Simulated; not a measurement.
**Sr: response to strain**

Sr is deformed so: zz strain of -1 %. What stress and forces result, by LAPW, PAW and all-electron datasets made for the crystal?

Program: an electronic-structure code. Level of theory: DFT LDA, scalar-relativistic. These are calculated values, not measurements.

## 1. The starting structure

Symmetry: P6_3/mmc, No. 194, hexagonal system. Conventional cell: a = 4.310 Å, b = 4.310 Å, c = 7.050 Å, α = 90.00°, β = 90.00°, γ = 120.00°. Sr (site symmetry -6m2) is surrounded by 12 Sr at 4.31 Å.

Structure file:

```cif
data_structure
_symmetry_space_group_name_H-M 'P 1'
_symmetry_Int_Tables_number 1
_cell_length_a 4.3100
_cell_length_b 4.3100
_cell_length_c 7.0500
_cell_angle_alpha 90.000
_cell_angle_beta 90.000
_cell_angle_gamma 120.000
_cell_volume 113.42
loop_
_atom_site_label
_atom_site_type_symbol
_atom_site_fract_x
_atom_site_fract_y
_atom_site_fract_z
_atom_site_occupancy
Sr1 Sr 0.33333 0.66667 0.25000 1
Sr2 Sr 0.66667 0.33333 0.75000 1
```

Atoms are numbered in the order of the input: Sr1, Sr2.

## 2. After the deformation

Space group P6_3/mmc before, P6_3/mmc after.

## 3. All-electron LAPW

Input file input.yaml:

```yaml
crystal:
  lattice:
    - [4.3100002207, 0.0, 0.0]
    - [-2.1550001104, 3.7325696814, 0.0]
    - [0.0, 0.0, 6.9795]
  atoms:
    - { symbol: Sr, position: [0.3333333333, 0.6666666667, 0.25] }
    - { symbol: Sr, position: [0.6666666667, 0.3333333333, 0.75] }
kpoints:
  mp_grid: { grid: [10, 10, 5] }
  band_path:
    path:
      - [0.0, 0.0, 0.0]
      - [0.5, 0.0, 0.0]
      - [0.3333333333, 0.3333333333, 0.0]
      - [0.0, 0.0, 0.0]
      - [0.0, 0.0, 0.5]
      - [0.5, 0.0, 0.5]
      - [0.3333333333, 0.3333333333, 0.5]
      - [0.0, 0.0, 0.5]
      - [0.5, 0.0, 0.5]
    npoints: 5
scf:
  occupations: { method: fermi_dirac, width: 0.08 }
hamiltonian:
  xc: lda
  pseudopotentials: { kind: all_electron, lapw: { basis_error: 0.001 } }
output:
  forces: true
  stress: true
  eigenvalues: true
```

Command:

```bash
> dft run input.yaml --threads 1 --pin off --max-ram 3072MiB --backend cpu --events-out ev --progress --plain --runs-dir out
```

The program printed, shortened:

```text
LAPW: plane waves up to 4.302 Å⁻¹, error target 1.0e-3 eV per atom; small_component_spin mean_spin; Sr in spheres of 2.143 Å, 20 of its electrons in bands, Dirac shells []
[...]
Pseudopotentials: kind: all_electron
Pseudopotential: Sr, LAPW, valence charge 20, Koelling and Harmon's equation, gaussian nucleus
Functional definition: SPW92
[...]
Crystal: 2 atoms, lattice volume = 112.282 Å³
Basis set: ecut = 70.51638356778231 eV, 135 PW (Γ), exchange–correlation at level 2
Bands: 24, of which v1, the nominal top of the filled ones, is band 20 counted from 1 (19 counted from 0)
Symmetry: 24 space group operations
Space group: P63/mmc (ITA 194), of the structure as read, at distance tolerance 4.8e-5 Å
k-points: 42 of 500
[...]
SCF iter   1: F=—  HF=-172838.586419 eV  |F-HF|=—  |Δ(HF+E_count)|=         —  Δρ=2.43e-3  dr2=1.41e-2  ethr=3.52e-5  ⟨swp⟩=3.5  Hψ=6565  notcnv=0
[...]
SCF iter   8: F=-172838.593729 eV  HF=-172838.593729 eV  |F-HF|=1.05e-8  |Δ(HF+E_count)|=   5.50e-9  Δρ=3.50e-6  dr2=2.07e-8  ethr=2.91e-10  ⟨swp⟩=2.6  Hψ=3378  notcnv=0
[...]
NSCF: frozen V_eff on 41 k-points
SCF converged after 8 iterations
Free energy (F): -172838.593729 eV
[...]
E sigma→0 (E₀):  -172838.563730 eV
Entropy (-TS):   -0.059999 eV (-29.999 meV/atom)
Fermi energy:    5.608576 eV
[...]
--- Forces (eV/Å), atoms counted from 1 ---
  atom   1  Sr     0.00000000    -0.00000000    -0.00000000
  atom   2  Sr    -0.00000000     0.00000000     0.00000000
[...]
--- Stress (GPa, compression-positive) ---
       -1.542725      -0.000000       0.000000
        0.000000      -1.542725       0.000000
        0.000000       0.000000      -1.329440
  P = ⅓ Tr σ = -1.4716 GPa (-14.716 kbar)
--- Band table (eV; the first three rows and the last of 42) ---
  k-point 0: bands = ["-118.1708", "-118.1708", "-118.1708", "-118.1708", "-118.1706", "-118.1706", "-118.1702", "-118.1702", "-118.1702", "-118.1702", "-30.9600", "-30.9466", "-13.0610", "-12.9010", "-12.9010", "-12.8739", "-12.8739", "-12.8701", "1.9629", "4.4575", "5.7256", "7.7937", [...]
[...]
```

It took 7.7 s on 1 thread of Arm Neoverse V2, shared host; peak memory 0.24 GiB.

Result: pressure -1.47 GPa; no gap.

## 4. PAW on the default files

Input file input.yaml:

```yaml
crystal:
  lattice:
    - [4.3100002207, 0.0, 0.0]
    - [-2.1550001104, 3.7325696814, 0.0]
    - [0.0, 0.0, 6.9795]
  atoms:
    - { symbol: Sr, position: [0.3333333333, 0.6666666667, 0.25] }
    - { symbol: Sr, position: [0.6666666667, 0.3333333333, 0.75] }
kpoints:
  mp_grid: { grid: [10, 10, 5] }
scf:
  occupations: { method: fermi_dirac, width: 0.08 }
hamiltonian:
  xc: lda
  pseudopotentials: { kind: paw }
output:
  forces: true
  stress: true
  eigenvalues: true
  efg: { contact_densities: true }
  write_density: true
  write_potential: true
  elf: true
  volumetric_format: npy
```

Command:

```bash
> dft run input.yaml --threads 1 --pin off --max-ram 3072MiB --backend cpu --events-out ev --progress --plain --runs-dir out
```

The program printed:

```text
Sr: output.efg is read without spin–orbit coupling, which moves field gradients at and beside such atoms by some per cent and up to a factor of two; PAW files take it under magnetization.noncollinear and magnetization.spin_orbit
Engine: dft
Pseudopotentials: kind: paw
Pseudopotential: Sr, paw, valence charge 10, recommended cutoff 420 eV (normal)
[... 1 set-up line as earlier in the session ...]
  exchange = slater_x
  correlation = pw_c
Crystal: 2 atoms, lattice volume = 112.282 Å³
Basis set: ecut = 420 eV, 2189 PW (Γ)
Bands: 14, of which v1, the nominal top of the filled ones, is band 10 counted from 1 (9 counted from 0)
[... 2 set-up lines as earlier in the session ...]
k-points: 42 of 500
Non-local potential: Sr, projectors of the file, l = 0: 3, l = 1: 2, l = 2: 2
PAW form: soft (Blöchl's): semilocal exchange-correlation on the pseudo side does not see the compensation charge
PAW frozen core: Sr, regenerated for the run's functional, and the local potential with it (the file was generated under x = pbe(κ = 0.804, μ = 0.2195149727645171), c = pbe(β = 0.06672455060314922))
PAW one-centre angular grid: Sr, 110 points (default); XC on 64 Gauss nodes
Initial density: superposition of atomic densities (neutral atoms: chi_scale 0, normalization atom), corrected by the library's trained network
Initial wavefunctions: pseudopotential atomic-orbital guess
Functional: x = slater, c = lda
SCF iter   1: F=—  HF=-6888.573247 eV  |F-HF|=—  |Δ(HF+E_count)|=         —  Δρ=3.45e-3  dr2=7.03e-3  ethr=1.77e-3  ⟨swp⟩=9.2  Hψ=4520  notcnv=0
preconditioner: auto → Kerker (q_TF=auto, 2.046 Å⁻¹)  [metal: Δε(μ)=0.040 eV  Ē_g=2.311 eV  σ=0.080 eV  W_gap=0.12  n_scr=22 (ndim 8)  ℏωp=7.0 eV  f_vac=0.000  D(μ)=2.72/eV (n_scr^D=22)]
SCF iter   2: F=—  HF=-6888.572960 eV  |F-HF|=—  |Δ(HF+E_count)|=   2.87e-4  Δρ=1.81e-3  dr2=2.95e-3  ethr=3.52e-5  ⟨swp⟩=2.1  Hψ=1193  notcnv=0
SCF iter   3: F=—  HF=-6888.572844 eV  |F-HF|=—  |Δ(HF+E_count)|=   1.16e-4  Δρ=3.13e-4  dr2=2.15e-4  ethr=1.48e-5  ⟨swp⟩=1.4  Hψ=711  notcnv=0
SCF iter   4: F=—  HF=-6888.572820 eV  |F-HF|=—  |Δ(HF+E_count)|=   2.39e-5  Δρ=1.00e-4  dr2=9.63e-6  ethr=1.07e-6  ⟨swp⟩=2.0  Hψ=989  notcnv=0
SCF iter   5: F=—  HF=-6888.572821 eV  |F-HF|=—  |Δ(HF+E_count)|=   1.24e-6  Δρ=4.80e-5  dr2=1.88e-6  ethr=4.81e-8  ⟨swp⟩=1.1  Hψ=620  notcnv=0
SCF iter   6: F=-6888.572821 eV  HF=-6888.572821 eV  |F-HF|=1.19e-8  |Δ(HF+E_count)|=   2.21e-7  Δρ=4.33e-6  dr2=2.14e-8  ethr=5.00e-10  ⟨swp⟩=9.4  Hψ=5347  notcnv=0
SCF 1 converged in 6 iterations: F = -6888.572821 eV  dr2 = 2.14e-8
SCF converged after 6 iterations
Free energy (F): -6888.572821 eV
Harris-Foulkes:  -6888.572821 eV  (|F-HF|=1.19e-8)
Internal energy: -6888.512823 eV  (E = F + TS)
E sigma→0 (E₀):  -6888.542822 eV
Entropy (-TS):   -0.059999 eV (-29.999 meV/atom)
Fermi energy:    4.730466 eV
--- Per-component energies (eV) ---
  E_band       = -279.362186
  E_kinetic    = 482.480387
  E_local      = -1562.367083  (includes V_loc(G=0)·N_el)
  E_nonlocal   = 414.123133
  E_hartree    = 395.057384
  E_xc         = -337.924138
  E_vxc        = -316.763370  (∫ρ·V_xc dr)
  E_paw        = -5194.357456  (= ΣΔE_a)
  E_vpaw       = -86.951998  (= ΣTr[D̂ρ^β])
  E_aug_tail   = -0.000003  (compensation charges beyond the density's cutoff)
  E_ewald      = -1086.113317
  E_core_change = 0.588271  (= ΣΔE_core)
  E_smearing   = -0.059999  (= −TS)
  E_closure    = -0.000000  (closes the sum)
  Σ components = -6888.572821   (vs F -6888.572821, Δ=0.00e0)
--- Forces (eV/Å), atoms counted from 1 ---
  atom   1  Sr    -0.00000000     0.00000000    -0.00000000
  atom   2  Sr     0.00000000    -0.00000000     0.00000000
  max |Σ_I F_I| component: 0.00e0 eV/Å
--- Stress (GPa, compression-positive) ---
       -1.543455      -0.000000       0.000000
       -0.000000      -1.543455       0.000000
        0.000000       0.000000      -1.329577
  P = ⅓ Tr σ = -1.4722 GPa (-14.722 kbar)
--- PAW observables at the nuclei: V_zz in 10²¹ V/m², potentials from the cell's mean, atoms counted from 1 ---
  atom   1  Sr V_zz =    -0.059000   η = 0.0000   by run symmetry: allowed
            electrostatic potential = -5503.708038 V   contact ρ = 399289.644009 e/Å³
  atom   2  Sr V_zz =    -0.059000   η = 0.0000   by run symmetry: allowed
            electrostatic potential = -5503.708038 V   contact ρ = 399289.644009 e/Å³
--- Band table (eV; the first three rows and the last of 42) ---
  k-point 0: bands = ["-31.8411", "-31.8277", "-13.9403", "-13.7804", "-13.7804", "-13.7532", "-13.7532", "-13.7495", "1.0846", "3.5795", "4.8471", "6.9159", "6.9159", "6.9668"]
  k-point 1: bands = ["-31.8398", "-31.8290", "-13.9226", "-13.7778", "-13.7778", "-13.7683", "-13.7558", "-13.7558", "1.2452", "3.1491", "5.1533", "6.7654", "6.8643", "6.8643"]
  k-point 2: bands = ["-31.8365", "-31.8324", "-13.8757", "-13.8168", "-13.7710", "-13.7710", "-13.7626", "-13.7626", "1.7045", "2.3903", "5.6910", "6.2713", "6.8547", "6.8547"]
  k-point 41: bands = ["-31.8256", "-31.8251", "-13.9040", "-13.9022", "-13.8640", "-13.8485", "-13.7911", "-13.7855", "4.3803", "4.6670", "4.9562", "5.1100", "5.2946", "5.4841"]
```

It took 5.7 s on 1 thread of Arm Neoverse V2, shared host; peak memory 0.36 GiB.

Result: pressure -1.47 GPa; no gap; Vzz Sr1 -0.06 (η = 0.00) (10²¹ V/m²).

Density in a lattice plane of the grid's cell (edges 4.31 and 6.98 Å, at 0.333 of the third edge), which holds Sr.

Ten even steps from '0' (0.04 e/Å³) to '9' (2.72 e/Å³):
```
00000000000000
00000000111000
00000001465310
00000014999830
00000016967941
00000014899730
00000001466310
00000000011000
00000000000000
00000000000000
00000000000000
00000000000000
00000000000000
00000000000000
00000000000000
00000000000000
00000000000000
00000000000000
00000000000000
00000000000000
```
Columns run along the first of these edges and rows up along the second, over one cell in 14 and 20 even steps from the bottom left corner. Atoms in the plane (fractional): Sr at (0.67, 0.75).

ELF in the same plane.

Values, 12 rows by 8 columns:
```
0.19 0.46 0.40 0.12 0.12 0.37 0.30 0.09
0.08 0.32 0.21 0.13 0.79 0.84 0.85 0.58
0.09 0.24 0.15 0.26 0.85 0.17 0.50 0.79
0.08 0.32 0.21 0.13 0.79 0.82 0.85 0.57
0.19 0.46 0.39 0.12 0.14 0.38 0.31 0.10
0.40 0.40 0.41 0.36 0.21 0.14 0.15 0.26
0.19 0.12 0.14 0.25 0.42 0.48 0.47 0.38
0.08 0.12 0.11 0.10 0.29 0.49 0.45 0.20
0.09 0.24 0.21 0.09 0.22 0.45 0.41 0.14
0.08 0.12 0.11 0.10 0.29 0.49 0.45 0.20
0.19 0.12 0.13 0.25 0.43 0.48 0.48 0.38
0.40 0.41 0.41 0.37 0.21 0.13 0.14 0.27
```
Columns run along the first of these edges and rows up along the second, over one cell in 8 and 12 even steps from the bottom left corner. Atoms in the plane (fractional): Sr at (0.67, 0.75).

Both are smooth fields of the valence electrons: close to the nuclei they are not physical.

Maxima of ELF outside the ion cores: 0.53 between the atoms, 2.8 Å from Sr.

## 5. Datasets made for this crystal

input.yaml: that of step 4 with these lines changed.

```diff
@@ -14,3 +14,3 @@
   xc: lda
-  pseudopotentials: { kind: paw }
+  pseudopotentials: { kind: all_electron, datasets: crystal }
 output:
@@ -20,5 +20 @@
   efg: { contact_densities: true }
-  write_density: true
-  write_potential: true
-  elf: true
-  volumetric_format: npy
```

Command:

```bash
> dft run input.yaml --threads 1 --pin off --max-ram 3072MiB --backend cpu --events-out ev --progress --plain --runs-dir out
```

The program printed, shortened:

```text
[...]
band count auto-derived: 15 (N_el = 20.0; filled up to band 10; 14 by the electrons, moments and atoms)
Sr: output.efg is read without spin–orbit coupling, which moves field gradients at and beside such atoms by some per cent and up to a factor of two; PAW files take it under magnetization.noncollinear and magnetization.spin_orbit
[...]
[... 1 set-up line as earlier in the session ...]
Pseudopotential: Sr, paw, valence charge 10, recommended cutoff 200 eV (normal), Koelling and Harmon's equation, gaussian nucleus
[... 1 set-up line as earlier in the session ...]
[...]
Crystal: 2 atoms, lattice volume = 112.282 Å³
Basis set: ecut = 200 eV, 701 PW (Γ)
Bands: 15, of which v1, the nominal top of the filled ones, is band 10 counted from 1 (9 counted from 0)
[... 2 set-up lines as earlier in the session ...]
k-points: 42 of 500
[...]
       -0.000000      -1.543846       0.000000
        0.000000       0.000000      -1.330271
  P = ⅓ Tr σ = -1.4727 GPa (-14.727 kbar)
--- PAW observables at the nuclei: V_zz in 10²¹ V/m², potentials from the cell's mean, atoms counted from 1 ---
  atom   1  Sr V_zz =    -0.058158   η = 0.0000   by run symmetry: allowed
            electrostatic potential = -5499.610316 V   contact ρ = 399351.884486 e/Å³
  atom   2  Sr V_zz =    -0.058158   η = 0.0000   by run symmetry: allowed
            electrostatic potential = -5499.610316 V   contact ρ = 399351.884486 e/Å³
--- Band table (eV; the first three rows and the last of 42) ---
  k-point 0: bands = ["-30.9600", "-30.9466", "-13.0610", "-12.9010", "-12.9010", "-12.8739", "-12.8739", "-12.8702", "1.9629", "4.4575", "5.7256", "7.7935", "7.7935", "7.8443", "8.1924"]
[...]
  guard bands above this table: 0 of the run's 15 bands, where the rule asks 2: the bands that hold charge and the lowest empty level above them stay in the table. A level can be missing at the table's top as with no guard band: raise scf.n_extra_bands
```

Run time: 6.3 s. Hardware: 1 thread of Arm Neoverse V2, shared host; peak memory 0.35 GiB.

Read from it: pressure -1.47 GPa; no gap; Vzz Sr1 -0.06 (η = 0.00) (10²¹ V/m²).

## 6. Stress and forces compared

Stress (GPa, compression positive):

```csv
method,xx,yy,zz,yz,xz,xy
LAPW,-1.54,-1.54,-1.33,0.00,0.00,0.00
PAW,-1.54,-1.54,-1.33,0.00,0.00,0.00
crystal datasets,-1.54,-1.54,-1.33,0.00,0.00,0.00
```

| method | pressure (GPa) | Vzz Sr1 (10²¹ V/m²) | SCF cycles, all passes |
| --- | --- | --- | --- |
| LAPW | -1.47 | – | 8 |
| PAW | -1.47 | -0.06 | 6 |
| crystal datasets | -1.47 | -0.06 | 7 |

## 7. Outcome

| quantity | value |
| --- | --- |
| pressure | LAPW -1.47, PAW -1.47, crystal datasets -1.47 GPa |
| largest shear or deviatoric stress (LAPW) | 0.14 GPa |

**Reading.** The largest part of the stress beyond the pressure is 0.14 GPa in size, in the zz component; the atoms are carried along and not relaxed. No run of the undeformed cell stands beside it, so the pressure holds what the given cell had before the change. PAW: stress within 0.01 GPa of LAPW. Crystal datasets: stress within 0.01 GPa of LAPW.
